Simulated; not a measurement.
This script for the program, Python API starts 4 runs on Y3GaC, space group Pm-3m. What input does the engine get in each?

The script, `y3gac_drho.py`:
```python
"""Density of Y3GaC less that of its sublattices."""

import dft as az
import numpy as np

VECTORS = np.array([
    [4.854286, 0.0, 0.0],
    [0.0, 4.854286, 0.0],
    [0.0, 0.0, 4.854286],
])
SITES = [
    ("Y", [0.5, 0.0, 0.5]),
    ("Y", [0.5, 0.5, 0.0]),
    ("Y", [0.0, 0.5, 0.5]),
    ("Ga", [0.0, 0.0, 0.0]),
    ("C", [0.5, 0.5, 0.5]),
]


def crystal_on(cell):
    crystal = az.Crystal(lattice=az.Lattice.of(cell))
    for symbol, position in SITES:
        crystal = crystal.atom(symbol, position)
    return crystal

# same cell, cutoff and mesh for the crystal and its parts
def solve(crystal):
    return (
        crystal.calculation()
        .functional(az.Functional.PBESOL)
        .occupations(az.OccupationsMethod.COLD, width=100 * az.meV)  # fractional filling near the Fermi level
        .basis(460, grid_basis="typed")
        .kpoints(5, 5, 5)  # the mesh must be finer for metals
        .density()
        .run(threads=1)
    )


whole = solve(crystal_on(VECTORS))
difference = whole.density().channels[0].density_e_per_ang3.copy()
binding = whole.report["free_energy_ev"]
for element in ["Y", "Ga", "C"]:
    part = az.Crystal(lattice=az.Lattice.of(VECTORS))
    for symbol, position in SITES:
        if symbol == element:
            part = part.atom(symbol, position)
    alone = solve(part)
    difference -= alone.density().channels[0].density_e_per_ang3
    binding -= alone.report["free_energy_ev"]
    print(f"{element} sublattice: {alone.report['n_electrons']:g} electrons, {alone.report['n_iterations']} iterations")

voxel = abs(np.linalg.det(VECTORS)) / difference.size
print(f"energy of the crystal less its unpolarised sublattices: {binding / len(SITES):.4f} eV/atom")
print(f"net charge of the difference {difference.sum() * voxel:.5f} e, charge rearranged {0.5 * np.abs(difference).sum() * voxel:.3f} e")
print(f"extremes {difference.min():.4f} and {difference.max():.4f} e/A^3")
for (symbol, position) in SITES:
    index = tuple(int(round(p * n)) % n for p, n in zip(position, difference.shape))
    print(f"  change of the pseudo-density at the grid point nearest {symbol}: {difference[index]:+.4f} e/A^3")
```

Run 1:
```yaml
crystal:
  lattice:
    - [4.854286, 0.0, 0.0]
    - [0.0, 4.854286, 0.0]
    - [0.0, 0.0, 4.854286]
  atoms:
    - { symbol: "Y", position: [0.5, 0.0, 0.5] }
    - { symbol: "Y", position: [0.5, 0.5, 0.0] }
    - { symbol: "Y", position: [0.0, 0.5, 0.5] }
    - { symbol: Ga, position: [0.0, 0.0, 0.0] }
    - { symbol: C, position: [0.5, 0.5, 0.5] }
basis:
  ecutwfc: 460.0
  fft_grid_basis: typed
kpoints:
  mp_grid:
    grid: [5, 5, 5]
hamiltonian:
  xc: pbesol
scf:
  occupations:
    method: cold
    width: 0.1
output:
  write_density: true
```

Run 2, against run 1:
```diff
-    - { symbol: Ga, position: [0.0, 0.0, 0.0] }
-    - { symbol: C, position: [0.5, 0.5, 0.5] }
```

Run 3, against run 1:
```diff
-    - { symbol: "Y", position: [0.5, 0.0, 0.5] }
-    - { symbol: "Y", position: [0.5, 0.5, 0.0] }
-    - { symbol: "Y", position: [0.0, 0.5, 0.5] }
-    - { symbol: C, position: [0.5, 0.5, 0.5] }
```

Run 4, against run 1:
```diff
-    - { symbol: "Y", position: [0.5, 0.0, 0.5] }
-    - { symbol: "Y", position: [0.5, 0.5, 0.0] }
-    - { symbol: "Y", position: [0.0, 0.5, 0.5] }
-    - { symbol: Ga, position: [0.0, 0.0, 0.0] }
```

Output of `python y3gac_drho.py`:
```text
Y sublattice: 33 electrons, 7 iterations
Ga sublattice: 13 electrons, 7 iterations
C sublattice: 4 electrons, 6 iterations
energy of the crystal less its unpolarised sublattices: -3.3325 eV/atom
net charge of the difference 0.00000 e, charge rearranged 1.163 e
extremes -0.0809 and 0.4067 e/A^3
  change of the pseudo-density at the grid point nearest Y: -0.0633 e/A^3
  change of the pseudo-density at the grid point nearest Y: -0.0633 e/A^3
  change of the pseudo-density at the grid point nearest Y: -0.0633 e/A^3
  change of the pseudo-density at the grid point nearest Ga: +0.4067 e/A^3
  change of the pseudo-density at the grid point nearest C: +0.1840 e/A^3
```

What to keep in mind:
- Spin is left out of this run.
- The mesh is modest for a metal, so energies can be off by several to tens of meV an atom and pressures by half a GPa or more; differences at equal mesh fare better.
- Densities and potentials on the grid are those of the valence electrons, and inside the cores they hang on the potentials used.
- The structure comes from a database of computed cells and needn't be a stable or known phase.
- Charge moved counts every rearrangement, bonding and polarisation too, and is no transfer between atoms; the bare sublattices are artificial references. Values near the nuclei depend on the potentials.
- It ran for 6.4 s on 1 thread of Arm Neoverse V1 (shared host), peak memory 0.43 GiB.
